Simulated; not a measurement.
# Ti4O5: tests of the settings

Aim, for Ti4O5: test the k-point mesh shifted by half a step.

Method: DFT PBE, scalar-relativistic, plane waves, PAW.

1 further run of the same task is left out (set aside as unsound or not needed).

### 1 Starting point

Symmetry: I4/m, No. 87, tetragonal system. Conventional cell: a = 6.612 Å, b = 6.612 Å, c = 4.151 Å, α = 90.00°, β = 90.00°, γ = 90.00°. Ti (site symmetry m) has 6 O at 2.01 to 2.14 Å as nearest neighbours. O (site symmetry m) is surrounded by 5 Ti at 2.08 to 2.14 Å. O (site symmetry 4/m) is surrounded by 4 Ti at 2.01 Å.

Coordinates:

```xyz
9
Lattice="-3.3062 3.3062 2.0753 3.3062 -3.3062 2.0753 3.3062 3.3062 -2.0753" Properties=species:S:1:pos:R:3 pbc="T T T"
Ti    1.4319    4.0249    0.0000
Ti    2.5874    1.4319    0.0000
Ti    0.7187    1.8743    2.0753
Ti    1.8743   -0.7187    2.0753
O    -1.2514    2.7036    2.0753
O     0.6026    2.0548    0.0000
O     2.7036    1.2514    2.0753
O     4.5576    0.6026    0.0000
O     0.0000    0.0000    2.0753
```

Source of the structure: the Materials Project (structure only). It is taken as it stands there.

### 2 The base input

Input file input.yaml:

```yaml
crystal:
  lattice:
    - [-3.3061679222, 3.3061679222, 2.0752854791]
    - [3.3061679222, -3.3061679222, 2.0752854791]
    - [3.3061679222, 3.3061679222, -2.0752854791]
  atoms:
    - { symbol: Ti, position: [0.60869752, 0.21654752, 0.82524503] }
    - { symbol: Ti, position: [0.21654752, 0.39130248, 0.60785] }
    - { symbol: Ti, position: [0.78345248, 0.60869752, 0.39215] }
    - { symbol: Ti, position: [0.39130248, 0.78345248, 0.17475497] }
    - { symbol: O, position: [0.90887014, 0.31074964, 0.21961978] }
    - { symbol: O, position: [0.31074964, 0.09112985, 0.40187949] }
    - { symbol: O, position: [0.68925036, 0.90887014, 0.59812051] }
    - { symbol: O, position: [0.09112985, 0.68925036, 0.78038022] }
    - { symbol: O, position: [0.5, 0.5, 0.0] }
basis:
  ecutwfc: 420
kpoints:
  mp_grid: { grid: [10, 10, 10] }
hamiltonian:
  xc: pbe
scf:
  occupations: { method: gaussian, width: 0.1 }
output:
  forces: true
  stress: true
  eigenvalues: true
  populations: true
  write_density: true
  write_potential: true
  elf: true
  volumetric_format: npy
```

It was run beforehand and gave: -1427.5315 eV/atom at zero smearing, pressure 2.58 GPa, largest force 0.119 eV/Å, no gap on the mesh, in 6 SCF cycles and 29 s.

### 3 K-point mesh shifted by half a step: 4×4×4

Input file input.yaml:

```yaml
crystal:
  lattice:
    - [-3.3061679222, 3.3061679222, 2.0752854791]
    - [3.3061679222, -3.3061679222, 2.0752854791]
    - [3.3061679222, 3.3061679222, -2.0752854791]
  atoms:
    - { symbol: Ti, position: [0.6086975175, 0.2165475175, 0.825245035] }
    - { symbol: Ti, position: [0.2165475175, 0.3913024825, 0.60785] }
    - { symbol: Ti, position: [0.7834524825, 0.6086975175, 0.39215] }
    - { symbol: Ti, position: [0.3913024825, 0.7834524825, 0.174754965] }
    - { symbol: O, position: [0.908870145, 0.3107496375, 0.2196197825] }
    - { symbol: O, position: [0.3107496375, 0.091129855, 0.4018794925] }
    - { symbol: O, position: [0.6892503625, 0.908870145, 0.5981205075] }
    - { symbol: O, position: [0.091129855, 0.6892503625, 0.7803802175] }
    - { symbol: O, position: [0.5, 0.5, 0.0] }
basis:
  ecutwfc: 420
kpoints:
  mp_grid: { grid: [4, 4, 4], shift: [0.5, 0.5, 0.5] }
hamiltonian:
  xc: pbe
scf:
  occupations: { method: gaussian, width: 0.1 }
output:
  forces: true
  stress: true
  eigenvalues: true
```

On the command line:

```sh
dft run input.yaml --threads 2 --pin off --max-ram 5120MiB --backend cpu --events-out ev --progress --plain --runs-dir out
```

The program printed (excerpt; [...] marks lines left out):

```text
Warning: RAYON_NUM_THREADS=2 ignored (pool sized by the plan → 2); use --threads N
[...]
Pseudopotentials: kind: paw
Pseudopotential: Ti, paw, valence charge 12, recommended cutoff 420 eV (normal), Ti.paw
Pseudopotential: O, paw, valence charge 6, recommended cutoff 420 eV (normal), O.paw
Functional definition: PBE
[...]
Crystal: 9 atoms, lattice volume = 90.738 Å³
Basis set: ecut = 420 eV, 1759 PW (Γ), exchange–correlation on 72×72×72 points (8 copies of the dense FFT grid, shifted against one another)
Bands: 48, of which v1, the nominal top of the filled ones, is band 39 counted from 1 (38 counted from 0)
Symmetry: 8 space group operations
Space group: I4/m (ITA 87), of the structure as read, at distance tolerance 4.5e-5 Å
k-points: 12 of 64
[...]
SCF iter   1: F=—  HF=-12847.818218 eV  |F-HF|=—  |Δ(HF+E_count)|=         —  Δρ=5.29e-3  dr2=1.14e-2  ethr=1.77e-3  ⟨swp⟩=4.3  Hψ=2125  notcnv=0
[...]
SCF iter   6: F=-12847.818696 eV  HF=-12847.818696 eV  |F-HF|=3.29e-9  |Δ(HF+E_count)|=   1.57e-7  Δρ=5.85e-6  dr2=2.42e-8  ethr=1.28e-10  ⟨swp⟩=11.9  Hψ=2546  notcnv=0
[...]
SCF converged after 6 iterations
Free energy (F): -12847.818696 eV
[...]
E sigma→0 (E₀):  -12847.809056 eV
Entropy (-TS):   -0.019280 eV (-2.142 meV/atom)
Fermi energy:    15.383932 eV
[...]
--- Forces (eV/Å), atoms counted from 1 ---
  atom   1  Ti     0.00871258    -0.06585212     0.00000000
  atom   2  Ti     0.06585212     0.00871258     0.00000000
  atom   3  Ti    -0.06585212    -0.00871258     0.00000000
  atom   4  Ti    -0.00871258     0.06585212    -0.00000000
  atom   5  O     -0.11994587    -0.14942359     0.00000000
  atom   6  O      0.14942359    -0.11994587     0.00000000
  atom   7  O     -0.14942359     0.11994587     0.00000000
  atom   8  O      0.11994587     0.14942359     0.00000000
[...]
--- Stress (GPa, compression-positive) ---
        3.429078      -0.000000      -0.000000
        0.000000       3.429078       0.000000
       -0.000000       0.000000       0.576213
  P = ⅓ Tr σ = 2.4781 GPa (24.781 kbar)
--- Band table (eV; the first three rows and the last of 12) ---
[...]
```

It took 2.2 s on 2 threads of Intel Xeon at 2.70GHz, shared host; peak memory 0.41 GiB.

Result: -1427.5343 eV/atom at zero smearing, pressure 2.48 GPa, largest force 0.192 eV/Å and no gap on the mesh.

### 4 K-point mesh shifted by half a step set to 6×6×6

Changes to input.yaml since step 3:

```diff
@@ -18,3 +18,3 @@
 kpoints:
-  mp_grid: { grid: [4, 4, 4], shift: [0.5, 0.5, 0.5] }
+  mp_grid: { grid: [6, 6, 6], shift: [0.5, 0.5, 0.5] }
 hamiltonian:
```

On the command line:

```sh
dft run input.yaml --threads 2 --pin off --max-ram 5120MiB --backend cpu --events-out ev --progress --plain --runs-dir out
```

The program printed (excerpt; [...] marks lines left out):

```text
Warning: RAYON_NUM_THREADS=2 ignored (pool sized by the plan → 2); use --threads N
[...]
Pseudopotentials: kind: paw
Pseudopotential: Ti, paw, valence charge 12, recommended cutoff 420 eV (normal), Ti.paw
Pseudopotential: O, paw, valence charge 6, recommended cutoff 420 eV (normal), O.paw
Functional definition: PBE
[...]
Crystal: 9 atoms, lattice volume = 90.738 Å³
Basis set: ecut = 420 eV, 1759 PW (Γ), exchange–correlation on 72×72×72 points (8 copies of the dense FFT grid, shifted against one another)
Bands: 48, of which v1, the nominal top of the filled ones, is band 39 counted from 1 (38 counted from 0)
Symmetry: 8 space group operations
Space group: I4/m (ITA 87), of the structure as read, at distance tolerance 4.5e-5 Å
k-points: 35 of 216
[...]
SCF iter   1: F=—  HF=-12847.819016 eV  |F-HF|=—  |Δ(HF+E_count)|=         —  Δρ=6.55e-3  dr2=1.55e-2  ethr=1.77e-3  ⟨swp⟩=4.2  Hψ=6207  notcnv=0
[...]
SCF converged after 6 iterations
Free energy (F): -12847.819021 eV
[...]
E sigma→0 (E₀):  -12847.813238 eV
Entropy (-TS):   -0.011566 eV (-1.285 meV/atom)
Fermi energy:    15.293253 eV
[...]
--- Forces (eV/Å), atoms counted from 1 ---
  atom   1  Ti    -0.02153805     0.00831152     0.00000000
  atom   2  Ti    -0.00831152    -0.02153805    -0.00000000
  atom   3  Ti     0.00831152     0.02153805     0.00000000
  atom   4  Ti     0.02153805    -0.00831152     0.00000000
  atom   5  O     -0.12758680    -0.03426747     0.00000000
  atom   6  O      0.03426747    -0.12758680    -0.00000000
  atom   7  O     -0.03426747     0.12758680     0.00000000
  atom   8  O      0.12758680     0.03426747     0.00000000
[...]
--- Stress (GPa, compression-positive) ---
        2.664395       0.000001       0.000000
       -0.000001       2.664395       0.000000
        0.000000       0.000000       2.175295
  P = ⅓ Tr σ = 2.5014 GPa (25.014 kbar)
--- Band table (eV; the first three rows and the last of 35) ---
[...]
```

It took 4.5 s on 2 threads of Intel Xeon at 2.70GHz, shared host; peak memory 0.47 GiB.

Result: -1427.5348 eV/atom at zero smearing, pressure 2.50 GPa, largest force 0.132 eV/Å and no gap on the mesh.

### 5 K-point mesh shifted by half a step set to 8×8×8

Changes to input.yaml since step 4:

```diff
@@ -18,3 +18,3 @@
 kpoints:
-  mp_grid: { grid: [6, 6, 6], shift: [0.5, 0.5, 0.5] }
+  mp_grid: { grid: [8, 8, 8], shift: [0.5, 0.5, 0.5] }
 hamiltonian:
```

On the command line:

```sh
dft run input.yaml --threads 2 --pin off --max-ram 5120MiB --backend cpu --events-out ev --progress --plain --runs-dir out
```

The program printed (excerpt; [...] marks lines left out):

```text
Warning: RAYON_NUM_THREADS=2 ignored (pool sized by the plan → 2); use --threads N
[...]
Pseudopotentials: kind: paw
Pseudopotential: Ti, paw, valence charge 12, recommended cutoff 420 eV (normal), Ti.paw
Pseudopotential: O, paw, valence charge 6, recommended cutoff 420 eV (normal), O.paw
Functional definition: PBE
[...]
Crystal: 9 atoms, lattice volume = 90.738 Å³
Basis set: ecut = 420 eV, 1759 PW (Γ), exchange–correlation on 72×72×72 points (8 copies of the dense FFT grid, shifted against one another)
Bands: 48, of which v1, the nominal top of the filled ones, is band 39 counted from 1 (38 counted from 0)
Symmetry: 8 space group operations
Space group: I4/m (ITA 87), of the structure as read, at distance tolerance 4.5e-5 Å
k-points: 76 of 512
[...]
SCF iter   1: F=—  HF=-12847.790527 eV  |F-HF|=—  |Δ(HF+E_count)|=         —  Δρ=6.26e-3  dr2=1.42e-2  ethr=1.77e-3  ⟨swp⟩=4.3  Hψ=13516  notcnv=0
[...]
SCF converged after 6 iterations
Free energy (F): -12847.790858 eV
[...]
E sigma→0 (E₀):  -12847.780232 eV
Entropy (-TS):   -0.021251 eV (-2.361 meV/atom)
Fermi energy:    15.289292 eV
[...]
--- Forces (eV/Å), atoms counted from 1 ---
  atom   1  Ti    -0.00585595    -0.04134423     0.00000000
  atom   2  Ti     0.04134423    -0.00585595     0.00000000
  atom   3  Ti    -0.04134423     0.00585595     0.00000000
  atom   4  Ti     0.00585595     0.04134423     0.00000000
  atom   5  O     -0.10352373    -0.04462034     0.00000000
  atom   6  O      0.04462034    -0.10352373     0.00000000
  atom   7  O     -0.04462034     0.10352373     0.00000000
  atom   8  O      0.10352373     0.04462034     0.00000000
[...]
--- Stress (GPa, compression-positive) ---
        2.427427      -0.000000       0.000000
        0.000000       2.427427       0.000000
        0.000000      -0.000000       2.933536
  P = ⅓ Tr σ = 2.5961 GPa (25.961 kbar)
--- Band table (eV; the first three rows and the last of 76) ---
[...]
```

Wall time 11 s (2 threads of Intel Xeon at 2.70GHz, shared host); peak memory 0.56 GiB.

Read-out: -1427.5311 eV/atom at zero smearing, pressure 2.60 GPa, largest force 0.113 eV/Å and no gap on the mesh.

### 6 What the k-point mesh shifted by half a step changes

Energies are per atom, extrapolated to zero smearing, and count from the base run (10×10×10 mesh through Γ, Gaussian smearing of 0.1 eV). Pressure is positive in compression.

```
shifted mesh  ΔE (meV/atom)  pressure (GPa)  largest change of a force component (eV/Å)  irreducible points  SCF cycles  CPU time
       4×4×4          -2.83            2.48                                       0.090                  12           6       4 s
       6×6×6          -3.29            2.50                                       0.075                  35           6     8.4 s
       8×8×8           0.37            2.60                                       0.025                  76           6      21 s
```

Times: CPU seconds on a shared machine, a rough guide.

### 7 What came out

| quantity | value |
| --- | --- |
| largest energy shift, k-point mesh shifted by half a step | -3.29 meV/atom at 6×6×6 |

What this shows: The densest shifted mesh lands 0.37 meV/atom from the base run. The final runs have no spin polarisation, so no magnetic state was tried and one may lie lower.
